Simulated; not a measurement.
**MnRh: magnetic order and moments**

Aim, for MnRh: see how the held total moment moves the results.

Computed with an electronic-structure code (DFT PBE, scalar-relativistic, plane waves, PAW, unless a step's input says otherwise).

## (1) Starting point

Symmetry: Pm-3m, No. 221, cubic system. The conventional cell has a = 3.044 Å, b = 3.044 Å, c = 3.044 Å, α = 90.00°, β = 90.00°, γ = 90.00°. Mn (site symmetry m-3m) is surrounded by 8 Rh at 2.64 Å. Rh (site symmetry m-3m) is surrounded by 8 Mn at 2.64 Å.

Coordinates:

```cif
data_structure
_symmetry_space_group_name_H-M 'P 1'
_symmetry_Int_Tables_number 1
_cell_length_a 3.0440
_cell_length_b 3.0440
_cell_length_c 3.0440
_cell_angle_alpha 90.000
_cell_angle_beta 90.000
_cell_angle_gamma 90.000
_cell_volume 28.21
loop_
_atom_site_label
_atom_site_type_symbol
_atom_site_fract_x
_atom_site_fract_y
_atom_site_fract_z
_atom_site_occupancy
Mn1 Mn 0.00000 0.00000 0.00000 1
Rh1 Rh 0.50000 0.50000 0.50000 1
```

Source of the structure: the Crystallography Open Database. It is taken as it stands there.

## (2) The base run, which the others are set against

input.yaml

```yaml
crystal:
  lattice:
    - [3.044, 0.0, 0.0]
    - [0.0, 3.044, 0.0]
    - [0.0, 0.0, 3.044]
  atoms:
    - { symbol: Mn, position: [0.0, 0.0, 0.0], spin: 3.82 }
    - { symbol: Rh, position: [0.5, 0.5, 0.5], spin: 0.67 }
basis:
  ecutwfc: 420
kpoints:
  mp_grid: { grid: [14, 14, 14] }
hamiltonian:
  xc: pbe
scf:
  occupations: { method: gaussian, width: 0.1 }
output:
  forces: true
  stress: true
  eigenvalues: true
  populations: true
magnetization:
  spin_polarized: true
```

It was run beforehand and gave: -5151.0235 eV/atom at zero smearing, pressure -2.03 GPa, largest force 0.000 eV/Å, no gap on the mesh, site moments Mn +3.48, Rh +0.53 μB, in 11 SCF cycles and 11 s.

## (3) Held total moment set to 0 μB

input.yaml

```yaml
crystal:
  lattice:
    - [3.044, 0.0, 0.0]
    - [0.0, 3.044, 0.0]
    - [0.0, 0.0, 3.044]
  atoms:
    - { symbol: Mn, position: [0.0, 0.0, 0.0] }
    - { symbol: Rh, position: [0.5, 0.5, 0.5] }
basis:
  ecutwfc: 420
kpoints:
  mp_grid: { grid: [14, 14, 14] }
hamiltonian:
  xc: pbe
scf:
  occupations: { method: gaussian, width: 0.1 }
  lower_state_search: "off"
output:
  forces: true
  stress: true
  eigenvalues: true
magnetization:
  spin_polarized: true
  initial_magnetization: 0.0
  spin_locking: { lock_magnetization: hard }
```

Command:

```console
> dft run input.yaml --threads 1 --pin off --max-ram 2560MiB --backend cpu --events-out ev --progress --plain --runs-dir out
```

Standard output, cut to the lines that bear on the results:

```text
Warning: output.stress: scf.convergence.dr2_threshold = 1e-7 eV (the SCF's general default) is looser than the 2e-10 eV advised for a printed stress (1e-10 eV for each atom of the cell: 2). What an SCF threshold leaves in a stress goes as its square root, and in the free energy as the [...]
Warning: RAYON_NUM_THREADS=1 ignored (pool sized by the plan → 1); use --threads N
[...]
Pseudopotentials: kind: paw
Pseudopotential: Mn, paw, valence charge 15, recommended cutoff 420 eV (normal), Mn.paw
Pseudopotential: Rh, paw, valence charge 17, recommended cutoff 420 eV (normal), Rh.paw
Functional definition: PBE
[...]
Crystal: 2 atoms, lattice volume = 28.206 Å³
Basis set: ecut = 420 eV, 515 PW (Γ), exchange–correlation on 48×48×48 points (8 copies of the dense FFT grid, shifted against one another)
Bands: 20, of which v1, the nominal top of the filled ones, is band 16 counted from 1 (15 counted from 0)
Symmetry: 48 space group operations
Space group: Pm-3m (ITA 221), of the structure as read, at distance tolerance 3.0e-5 Å
k-points: 120 of 2744
[...]
SCF iter   1: F=—  HF=-10315.494785 eV  |F-HF|=—  |Δ(HF+E_count)|=         —  Δρ=3.67e-1 (↑3.67e-1 ↓3.67e-1)  dr2=2.06e2  dr2_m=0.00e0  M=0.000 μB ∫|m|=0.000 μB  β_m=0.30  ethr=3.10e-3  ⟨swp⟩=4.3  Hψ=8891  notcnv=0
[...]
SCF iter  12: F=-10300.770728 eV  HF=-10300.770728 eV  |F-HF|=1.15e-8  |Δ(HF+E_count)|=   1.37e-8  Δρ=3.21e-6 (↑3.21e-6 ↓3.21e-6)  dr2=1.22e-8  dr2_m=0.00e0  M=0.000 μB ∫|m|=0.000 μB  ethr=3.13e-10  ⟨swp⟩=3.1  Hψ=6619  notcnv=0
[...]
SCF converged after 12 iterations
Stability checked in part: among states of this total moment the steps that led to this state did not find it unstable. No probe was made; neither looks for a lower state of another moment (fixed_total_moment; see scf.lower_state_search)
Magnetization: 0.0000 μB (16.0000 up, 16.0000 down)
Absolute magnetization: 0.0000 μB (∫|ρ↑−ρ↓|)
Spin contamination: 0.0000 ħ² per cell (⟨S²⟩ above its minimum at these occupations)
Per-site moments (μB) at R_I (Å): [(0.0, 1.0874247982619303), (0.0, 1.0874247982619303)]
Free energy (F): -10300.770728 eV
[...]
E sigma→0 (E₀):  -10300.754912 eV
Entropy (-TS):   -0.031631 eV (-15.816 meV/atom)
Fermi energy:    18.255838 (↑ 18.255838, ↓ 18.255838) eV
[...]
--- Forces (eV/Å), atoms counted from 1 ---
  atom   1  Mn    -0.00000000    -0.00000000    -0.00000000
  atom   2  Rh     0.00000000    -0.00000000    -0.00000000
[...]
--- Stress (GPa, compression-positive) ---
      -19.406339      -0.000000       0.000000
       -0.000000     -19.406339       0.000000
        0.000000       0.000000     -19.406339
  P = ⅓ Tr σ = -19.4063 GPa (-194.063 kbar)
--- Band table (eV; the first three rows and the last of 240) ---
  k-point 0 ↑: bands = ["-61.0141", "-60.3172", "-29.7472", "-29.7472", "-29.7472", "-28.1323", "-28.1323", "-28.1323", "10.6835", "13.5042", "13.5042", "16.1920", "16.1920", "16.1920", "18.2597", "18.2597", "19.3199", "19.3199", "19.3199", "27.1205"]
[...]
```

It took 4.5 s on 1 thread of Arm Neoverse V2, shared host; peak memory 0.36 GiB.

Result: -5150.3775 eV/atom at zero smearing, pressure -19.41 GPa and no gap on the mesh. The log warns that no starting moments were given.

## (4) Held total moment set to 0.62 μB

input.yaml: that of step 3 with these lines changed.

```diff
@@ -23,3 +23,3 @@
   spin_polarized: true
-  initial_magnetization: 0.0
+  initial_magnetization: 0.62
   spin_locking: { lock_magnetization: hard }
```

Command:

```console
> dft run input.yaml --threads 1 --pin off --max-ram 2560MiB --backend cpu --events-out ev --progress --plain --runs-dir out
```

Standard output, cut to the lines that bear on the results:

```text
Warning: output.stress: scf.convergence.dr2_threshold = 1e-7 eV (the SCF's general default) is looser than the 2e-10 eV advised for a printed stress (1e-10 eV for each atom of the cell: 2). What an SCF threshold leaves in a stress goes as its square root, and in the free energy as the [...]
Warning: RAYON_NUM_THREADS=1 ignored (pool sized by the plan → 1); use --threads N
[...]
[... 4 set-up lines as earlier in the session ...]
[...]
Crystal: 2 atoms, lattice volume = 28.206 Å³
Basis set: ecut = 420 eV, 515 PW (Γ), exchange–correlation on 48×48×48 points (8 copies of the dense FFT grid, shifted against one another)
Bands: 21, of which v1, the nominal top of the filled ones, is band 16 counted from 1 (15 counted from 0)
[... 2 set-up lines as earlier in the session ...]
[...]
SCF converged after 21 iterations
Stability checked in part: among states of this total moment the steps that led to this state did not find it unstable. No probe was made; neither looks for a lower state of another moment (fixed_total_moment; see scf.lower_state_search)
Magnetization: 0.6200 μB (16.3100 up, 15.6900 down)
Absolute magnetization: 1.4243 μB (∫|ρ↑−ρ↓|, with the PAW one-centre terms)
Spin contamination: 0.7094 ħ² per cell (⟨S²⟩ above its minimum at these occupations)
Per-site moments (μB) at R_I (Å): [(0.9632323887068486, 1.0874247982619303), (-0.3246132561182167, 1.0874247982619303)]
Free energy (F): -10300.862047 eV
[...]
E sigma→0 (E₀):  -10300.847115 eV
Entropy (-TS):   -0.029864 eV (-14.932 meV/atom)
Fermi energy:    18.335319 (↑ 18.099129, ↓ 18.571508) eV
[...]
--- Forces (eV/Å), atoms counted from 1 ---
  atom   1  Mn     0.00000000    -0.00000000    -0.00000000
  atom   2  Rh     0.00000000    -0.00000000     0.00000000
[...]
--- Stress (GPa, compression-positive) ---
      -15.158156       0.000000       0.000000
        0.000000     -15.158156       0.000000
        0.000000       0.000000     -15.158156
  P = ⅓ Tr σ = -15.1582 GPa (-151.582 kbar)
--- Band table (eV; the first three rows and the last of 240) ---
[... band rows left out ...]
[...]
```

It took 13 s on 1 thread of Arm Neoverse V2, shared host; peak memory 0.39 GiB.

Read-out: -5150.4236 eV/atom at zero smearing, pressure -15.16 GPa and no gap on the mesh. Site moments in spheres: Mn +0.96, Rh -0.32 μB; cell moment 0.62 μB.

## (5) Held total moment: 1.25 μB

input.yaml: that of step 4 with these lines changed.

```diff
@@ -23,3 +23,3 @@
   spin_polarized: true
-  initial_magnetization: 0.62
+  initial_magnetization: 1.25
   spin_locking: { lock_magnetization: hard }
```

Command:

```console
> dft run input.yaml --threads 1 --pin off --max-ram 2560MiB --backend cpu --events-out ev --progress --plain --runs-dir out
```

Standard output, cut to the lines that bear on the results:

```text
[...]
SCF converged after 16 iterations
Stability checked in part: among states of this total moment the steps that led to this state did not find it unstable. No probe was made; neither looks for a lower state of another moment (fixed_total_moment; see scf.lower_state_search)
Magnetization: 1.2500 μB (16.6250 up, 15.3750 down)
Absolute magnetization: 2.0444 μB (∫|ρ↑−ρ↓|, with the PAW one-centre terms)
Spin contamination: 0.4712 ħ² per cell (⟨S²⟩ above its minimum at these occupations)
Per-site moments (μB) at R_I (Å): [(1.5968795249771595, 1.0874247982619303), (-0.3385094581829404, 1.0874247982619303)]
Free energy (F): -10301.035671 eV
[...]
E sigma→0 (E₀):  -10301.023306 eV
Entropy (-TS):   -0.024730 eV (-12.365 meV/atom)
Fermi energy:    18.347023 (↑ 18.030432, ↓ 18.663614) eV
[...]
--- Forces (eV/Å), atoms counted from 1 ---
  atom   1  Mn    -0.00000000    -0.00000000    -0.00000000
  atom   2  Rh     0.00000000     0.00000000     0.00000000
[...]
--- Stress (GPa, compression-positive) ---
      -13.422444       0.000000       0.000000
        0.000000     -13.422444       0.000000
        0.000000       0.000000     -13.422444
  P = ⅓ Tr σ = -13.4224 GPa (-134.224 kbar)
--- Band table (eV; the first three rows and the last of 240) ---
  k-point 0 ↑: bands = ["-61.6178", "-60.1848", "-30.3451", "-30.3451", "-30.3451", "-27.9967", "-27.9967", "-27.9967", "10.6429", "13.3788", "13.3788", "16.1627", "16.1627", "16.1627", "17.6792", "17.6792", "19.1434", "19.1434", "19.1434", "27.0884", "27.0884"]
[...]
```

It took 10 s on 1 thread of Arm Neoverse V2, shared host; peak memory 0.39 GiB.

This run gives -5150.5117 eV/atom at zero smearing, pressure -13.42 GPa and no gap on the mesh. Site moments in spheres: Mn +1.60, Rh -0.34 μB; cell moment 1.25 μB.

## (6) Held total moment set to 1.88 μB

input.yaml: that of step 5 with these lines changed.

```diff
@@ -23,3 +23,3 @@
   spin_polarized: true
-  initial_magnetization: 1.25
+  initial_magnetization: 1.88
   spin_locking: { lock_magnetization: hard }
```

Command:

```console
> dft run input.yaml --threads 1 --pin off --max-ram 2560MiB --backend cpu --events-out ev --progress --plain --runs-dir out
```

Standard output, cut to the lines that bear on the results:

```text
[...]
SCF converged after 18 iterations
Stability checked in part: among states of this total moment the steps that led to this state did not find it unstable. No probe was made; neither looks for a lower state of another moment (fixed_total_moment; see scf.lower_state_search)
Magnetization: 1.8800 μB (16.9400 up, 15.0600 down)
Absolute magnetization: 2.7228 μB (∫|ρ↑−ρ↓|)
Spin contamination: 0.4274 ħ² per cell (⟨S²⟩ above its minimum at these occupations)
Per-site moments (μB) at R_I (Å): [(2.233992005920222, 1.0874247982619303), (-0.3572896476901023, 1.0874247982619303)]
Free energy (F): -10301.258384 eV
[...]
E sigma→0 (E₀):  -10301.247629 eV
Entropy (-TS):   -0.021511 eV (-10.756 meV/atom)
Fermi energy:    18.405015 (↑ 18.020724, ↓ 18.789306) eV
[...]
--- Forces (eV/Å), atoms counted from 1 ---
  atom   1  Mn    -0.00000000     0.00000000    -0.00000000
  atom   2  Rh     0.00000000     0.00000000    -0.00000000
[...]
--- Stress (GPa, compression-positive) ---
      -10.696876      -0.000000       0.000000
        0.000000     -10.696876       0.000000
        0.000000       0.000000     -10.696876
  P = ⅓ Tr σ = -10.6969 GPa (-106.969 kbar)
--- Band table (eV; the first three rows and the last of 240) ---
  k-point 0 ↑: bands = ["-61.9217", "-60.1200", "-30.6446", "-30.6446", "-30.6446", "-27.9353", "-27.9353", "-27.9353", "10.6152", "13.3408", "13.3408", "16.0636", "16.0636", "16.0636", "17.5708", "17.5708", "18.9686", "18.9686", "18.9686", "27.0395", "27.0395"]
[...]
```

Run time: 13 s. Hardware: 1 thread of Arm Neoverse V2, shared host; peak memory 0.39 GiB.

Read-out: -5150.6238 eV/atom at zero smearing, pressure -10.70 GPa and no gap on the mesh. Site moments in spheres: Mn +2.23, Rh -0.36 μB; cell moment 1.88 μB.

## (7) Held total moment: 2.5 μB

input.yaml: that of step 6 with these lines changed.

```diff
@@ -23,3 +23,3 @@
   spin_polarized: true
-  initial_magnetization: 1.88
+  initial_magnetization: 2.5
   spin_locking: { lock_magnetization: hard }
```

Command:

```console
> dft run input.yaml --threads 1 --pin off --max-ram 2560MiB --backend cpu --events-out ev --progress --plain --runs-dir out
```

Standard output, cut to the lines that bear on the results:

```text
Warning: output.stress: scf.convergence.dr2_threshold = 1e-7 eV (the SCF's general default) is looser than the 2e-10 eV advised for a printed stress (1e-10 eV for each atom of the cell: 2). What an SCF threshold leaves in a stress goes as its square root, and in the free energy as the [...]
Warning: RAYON_NUM_THREADS=1 ignored (pool sized by the plan → 1); use --threads N
[...]
[... 4 set-up lines as earlier in the session ...]
[...]
Crystal: 2 atoms, lattice volume = 28.206 Å³
Basis set: ecut = 420 eV, 515 PW (Γ), exchange–correlation on 48×48×48 points (8 copies of the dense FFT grid, shifted against one another)
Bands: 22, of which v1, the nominal top of the filled ones, is band 16 counted from 1 (15 counted from 0)
[... 2 set-up lines as earlier in the session ...]
[...]
SCF converged after 16 iterations
Stability checked in part: among states of this total moment the steps that led to this state did not find it unstable. No probe was made; neither looks for a lower state of another moment (fixed_total_moment; see scf.lower_state_search)
Magnetization: 2.5000 μB (17.2500 up, 14.7500 down)
Absolute magnetization: 3.1377 μB (∫|ρ↑−ρ↓|, with the PAW one-centre terms)
Spin contamination: 0.3864 ħ² per cell (⟨S²⟩ above its minimum at these occupations)
Per-site moments (μB) at R_I (Å): [(2.7362257347225585, 1.0874247982619303), (-0.2557817785180474, 1.0874247982619303)]
Free energy (F): -10301.502845 eV
[...]
E sigma→0 (E₀):  -10301.493149 eV
Entropy (-TS):   -0.019393 eV (-9.697 meV/atom)
Fermi energy:    18.506657 (↑ 18.122155, ↓ 18.891159) eV
[...]
--- Forces (eV/Å), atoms counted from 1 ---
  atom   1  Mn    -0.00000000     0.00000000     0.00000000
  atom   2  Rh     0.00000000     0.00000000     0.00000000
[...]
--- Stress (GPa, compression-positive) ---
       -7.985200       0.000000       0.000000
        0.000000      -7.985200       0.000000
        0.000000       0.000000      -7.985200
  P = ⅓ Tr σ = -7.9852 GPa (-79.852 kbar)
--- Band table (eV; the first three rows and the last of 240) ---
[... band rows left out ...]
[...]
```

Wall time 11 s (1 thread of Arm Neoverse V2, shared host); peak memory 0.39 GiB.

This run gives -5150.7466 eV/atom at zero smearing, pressure -7.99 GPa and no gap on the mesh. Site moments in spheres: Mn +2.74, Rh -0.26 μB; cell moment 2.50 μB.

## (8) Held total moment set to 3.12 μB

input.yaml: that of step 7 with these lines changed.

```diff
@@ -23,3 +23,3 @@
   spin_polarized: true
-  initial_magnetization: 2.5
+  initial_magnetization: 3.12
   spin_locking: { lock_magnetization: hard }
```

Command:

```console
> dft run input.yaml --threads 1 --pin off --max-ram 2560MiB --backend cpu --events-out ev --progress --plain --runs-dir out
```

Standard output, cut to the lines that bear on the results:

```text
[...]
SCF converged after 15 iterations
Stability checked in part: among states of this total moment the steps that led to this state did not find it unstable. No probe was made; neither looks for a lower state of another moment (fixed_total_moment; see scf.lower_state_search)
an eigenvalue changed by more than its tolerance at an iteration that met the thresholds in force, so the SCF went on 2 times, its first undamped step at iteration 13: the last check found none over its tolerance
Magnetization: 3.1200 μB (17.5600 up, 14.4400 down)
Absolute magnetization: 3.3885 μB (∫|ρ↑−ρ↓|, with the PAW one-centre terms)
Spin contamination: 0.2579 ħ² per cell (⟨S²⟩ above its minimum at these occupations)
Per-site moments (μB) at R_I (Å): [(3.0735871733730775, 1.0874247982619303), (0.00997652785728398, 1.0874247982619303)]
Free energy (F): -10301.738007 eV
[...]
E sigma→0 (E₀):  -10301.726055 eV
Entropy (-TS):   -0.023903 eV (-11.952 meV/atom)
Fermi energy:    18.562036 (↑ 18.180204, ↓ 18.943869) eV
[...]
--- Forces (eV/Å), atoms counted from 1 ---
  atom   1  Mn    -0.00000000    -0.00000000    -0.00000000
  atom   2  Rh     0.00000000    -0.00000000    -0.00000000
[...]
--- Stress (GPa, compression-positive) ---
       -5.979010      -0.000000       0.000000
        0.000000      -5.979010       0.000000
        0.000000      -0.000000      -5.979010
  P = ⅓ Tr σ = -5.9790 GPa (-59.790 kbar)
--- Band table (eV; the first three rows and the last of 240) ---
  k-point 0 ↑: bands = ["-62.4091", "-60.0706", "-31.1246", "-31.1246", "-31.1246", "-27.9017", "-27.9017", "-27.9017", "10.5604", "13.2227", "13.2227", "15.8279", "15.8279", "15.8279", "17.3607", "17.3607", "18.7192", "18.7192", "18.7192", "26.9507", "26.9507", "26.9507"]
[...]
```

It took 12 s on 1 thread of Arm Neoverse V2, shared host; peak memory 0.39 GiB.

Read-out: -5150.8630 eV/atom at zero smearing, pressure -5.98 GPa and no gap on the mesh. Site moments in spheres: Mn +3.07 μB; cell moment 3.12 μB.

## (9) Held total moment set to 3.75 μB

input.yaml: that of step 8 with these lines changed.

```diff
@@ -23,3 +23,3 @@
   spin_polarized: true
-  initial_magnetization: 3.12
+  initial_magnetization: 3.75
   spin_locking: { lock_magnetization: hard }
```

Command:

```console
> dft run input.yaml --threads 1 --pin off --max-ram 2560MiB --backend cpu --events-out ev --progress --plain --runs-dir out
```

Standard output, cut to the lines that bear on the results:

```text
Warning: output.stress: scf.convergence.dr2_threshold = 1e-7 eV (the SCF's general default) is looser than the 2e-10 eV advised for a printed stress (1e-10 eV for each atom of the cell: 2). What an SCF threshold leaves in a stress goes as its square root, and in the free energy as the [...]
Warning: RAYON_NUM_THREADS=1 ignored (pool sized by the plan → 1); use --threads N
[...]
[... 4 set-up lines as earlier in the session ...]
[...]
Crystal: 2 atoms, lattice volume = 28.206 Å³
Basis set: ecut = 420 eV, 515 PW (Γ), exchange–correlation on 48×48×48 points (8 copies of the dense FFT grid, shifted against one another)
Bands: 22, of which v1, the nominal top of the filled ones, is band 16 counted from 1 (15 counted from 0)
[... 2 set-up lines as earlier in the session ...]
[...]
SCF converged after 10 iterations
Stability checked in part: among states of this total moment the steps that led to this state did not find it unstable. No probe was made; neither looks for a lower state of another moment (fixed_total_moment; see scf.lower_state_search)
Magnetization: 3.7500 μB (17.8750 up, 14.1250 down)
Absolute magnetization: 3.8649 μB (∫|ρ↑−ρ↓|, with the PAW one-centre terms)
Spin contamination: 0.1493 ħ² per cell (⟨S²⟩ above its minimum at these occupations)
Per-site moments (μB) at R_I (Å): [(3.3286549811077464, 1.0874247982619303), (0.36694294437466907, 1.0874247982619303)]
Free energy (F): -10301.972669 eV
[...]
E sigma→0 (E₀):  -10301.966454 eV
Entropy (-TS):   -0.012431 eV (-6.215 meV/atom)
Fermi energy:    18.557552 (↑ 18.226164, ↓ 18.888941) eV
[...]
--- Forces (eV/Å), atoms counted from 1 ---
  atom   1  Mn    -0.00000000     0.00000000     0.00000000
  atom   2  Rh     0.00000000    -0.00000000     0.00000000
[...]
--- Stress (GPa, compression-positive) ---
       -4.170985       0.000000       0.000000
        0.000000      -4.170985       0.000000
        0.000000       0.000000      -4.170985
  P = ⅓ Tr σ = -4.1710 GPa (-41.710 kbar)
--- Band table (eV; the first three rows and the last of 240) ---
[... band rows left out ...]
[...]
```

Run time: 7.4 s. Hardware: 1 thread of Arm Neoverse V2, shared host; peak memory 0.38 GiB.

This run gives -5150.9832 eV/atom at zero smearing, pressure -4.17 GPa and no gap on the mesh. Site moments in spheres: Mn +3.33, Rh +0.37 μB; cell moment 3.75 μB.

(Part 1 of 2 ends here.)
